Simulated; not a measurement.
# Ti: substituted relatives, part 3 of 3

Aim: put other elements on the sites of Ti (Ti → Sc; Ti → Sn), relax each crystal within the symmetry of the start, and see how size, gap and stability follow.

DFT PBEsol, scalar-relativistic, plane waves, PAW.

### 9 Relaxing cell and atoms (Sn)

input.yaml

```yaml
crystal:
  lattice:
    - [5.3721459175, 0.0, 0.0]
    - [-2.6860729587, 4.6524148374, 0.0]
    - [0.0, 0.0, 3.1712604051]
  atoms:
    - { symbol: Sn, position: [0.0, 0.0, 0.0] }
    - { symbol: Sn, position: [0.3333333333, 0.6666666667, 0.5] }
    - { symbol: Sn, position: [0.6666666667, 0.3333333333, 0.5] }
basis:
  ecutwfc: 420
kpoints:
  mp_grid: { grid: [12, 12, 14] }
hamiltonian:
  xc: pbesol
scf:
  occupations: { method: gaussian, width: 0.1 }
output:
  forces: true
  stress: true
  eigenvalues: true
  write_density: true
  write_potential: true
  elf: true
  volumetric_format: npy
relax:
  adjacent_minimum: "off"
  f_tol: 0.01
  max_steps: 60
  cell: { stress_tol: 0.1 }
```

Command:

```bash
$ dft run input.yaml --threads 1 --pin off --max-ram 2560MiB --backend cpu --events-out ev --progress --plain --runs-dir out
```

Log (excerpt; [...] marks lines left out):

```text
Warning: RAYON_NUM_THREADS=1 ignored (pool sized by the plan → 1); use --threads N
[...]
Pseudopotentials: kind: paw
Pseudopotential: Sn, paw, valence charge 14, recommended cutoff 420 eV (normal), Sn.paw
Functional definition: PBEsol
[...]
Crystal: 3 atoms, lattice volume = 79.261 Å³
Basis set: ecut = 420 eV, 1529 PW (Γ), exchange–correlation on 72×72×48 points (8 copies of the dense FFT grid, shifted against one another)
[...]
  cell:  # Å, volume = 78.8954 Å³
    - [5.331451996897318, -2.864894455114892e-11, 0.0]
    - [-2.665725998423848, 4.617172868384675, 0.0]
    - [0.0, 0.0, 3.2050161552090595]
  atoms:
    - { symbol: Sn, position: [2.1814891351240558e-36, -4.5995944798746544e-36, 0.0] }
    - { symbol: Sn, position: [0.3333333333333333, 0.6666666666666667, 0.5000000000000001] }
    - { symbol: Sn, position: [0.6666666666666666, 0.3333333333333333, 0.5000000000000001] }
```

Wall time 92 s (1 thread of Oxide Virtual Turin-like (Zen 5), shared host); peak memory 0.58 GiB.

The steps of the relaxation:

```
step  energy from step 1 (eV/cell)  largest force component (eV/Å)  pressure (GPa)  volume (Å³)
   1                        0.0000                          0.0000           -0.24        79.26
   2                       -0.0031                          0.0000            0.05        78.81
   3                       -0.0025                          0.0000           -0.17        79.17
   4                       -0.0040                          0.0000           -0.01        78.90
   5                       -0.0039                          0.0000           -0.01        78.90
```

Step 1 is the start. Step 5 repeats the geometry before it on a plane-wave basis chosen anew for that cell, so its energy need not be comparable with the rows above. Step 3 was tried and not accepted.

|  | before | after | change |
| --- | --- | --- | --- |
| a (Å) | 5.372 | 5.331 | -0.8 % |
| b (Å) | 5.372 | 5.331 | -0.8 % |
| c (Å) | 3.171 | 3.205 | +1.1 % |
| volume (Å³/atom) | 26.42 | 26.30 | -0.5 % |
| shortest distance (Å) | 3.102 | 3.078 | -0.8 % |
| space group (0.01 Å) | P6/mmm | P6/mmm | same |

The run keeps the 24 symmetry operations of the start, so it could not have lowered the symmetry.

Density in a lattice plane of the grid's cell (edges 5.33 and 5.33 Å, at 0.500 of the third edge), which holds Sn.

Ten even steps from '0' (0.10 e/Å³) to '9' (14.62 e/Å³):
```
000000000000000000000000
000000000000000000000000
000000000000000000000000
000000001111000000000000
000000124542000000000000
000001269852000000000000
000001489731000000000000
000002465310000000000000
000001222100000000000000
000000000000000000000000
000000000000000122210000
000000000000001356420000
000000000000013798410000
000000000000025896210000
000000000000024542100000
000000000000011110000000
000000000000000000000000
000000000000000000000000
000000000000000000000000
000000000000000000000000
```
Columns run along the first of these edges and rows up along the second, over one cell in 24 and 20 even steps from the bottom left corner. Atoms in the plane (fractional): Sn at (0.33, 0.67), Sn at (0.67, 0.33).

ELF in the same plane.

Ten even steps from ' ' (0.00) to '@' (0.45):
```
####**++====++**##%%%%@@@@@@%%##**++==++++**####
##**++++==++**##############%%##**++==++++**####
++++====++######################**++==++++******
====++**######**++====++**######**++====++++++++
==++**######**--..  ..--**######**++============
++**######**::        --**######**++++++++++++++
##%%%%##**--        ..++####%%####**************
%%@@%%##**--      ..++####%%@@%%%%##########%%%%
@@@@####**==::::--**####%%@@@@%%############%%@@
@@@@%%####******####%%@@@@@@%%####******####%%@@
@@@@%%############%%@@@@%%####**--::::==**####@@
%%%%%%##########%%%%@@%%####++..      --**##%%@@
##**************####%%####++..        --**##%%%%
++++++++++++++++**######**--        ::**######**
==============++**######**--..  ..--**######**++
==++++++++====++**######**++====++**######**++==
++******++++==++**######################++====++
######**++++==++**##%%##############**++==++++**
######**++++==++**##%%@@@@@@%%%%##**++====++**##
%%####**++====++**%%@@@@@@@@@@%%**++====++**####
```
Columns run along the first of these edges and rows up along the second, over one cell in 24 and 20 even steps from the bottom left corner. Atoms in the plane (fractional): Sn at (0.33, 0.67), Sn at (0.67, 0.33).

Both are smooth fields of the valence electrons: close to the nuclei they are not physical.

### 10 Side by side

Lengths are those of the vectors of the cell that was run:

```csv
swap,formula,volume (Å³/atom),a (Å),b (Å),c (Å),gap (eV),space group
none,Ti,16.47,4.515,4.515,2.799,metal,P6/mmm (191)
Ti → Sc,Sc,23.47,5.044,5.044,3.195,metal,P6/mmm (191)
Ti → Sn,Sn,26.30,5.331,5.331,3.205,metal,P6/mmm (191)
```

Lengths are those of the computed cell.

### 11 Summary of results

This closing draws on all 3 parts.

| quantity | value |
| --- | --- |
| Ti → Sc (Sc) | 23.47 Å³/atom, gap none (metal) |
| Ti → Sn (Sn) | 26.30 Å³/atom, gap none (metal) |

In words: The volume per atom runs from +42.5 % (Sc) to +59.7 % (Sn) against the relaxed parent. All of them are metals at this level.
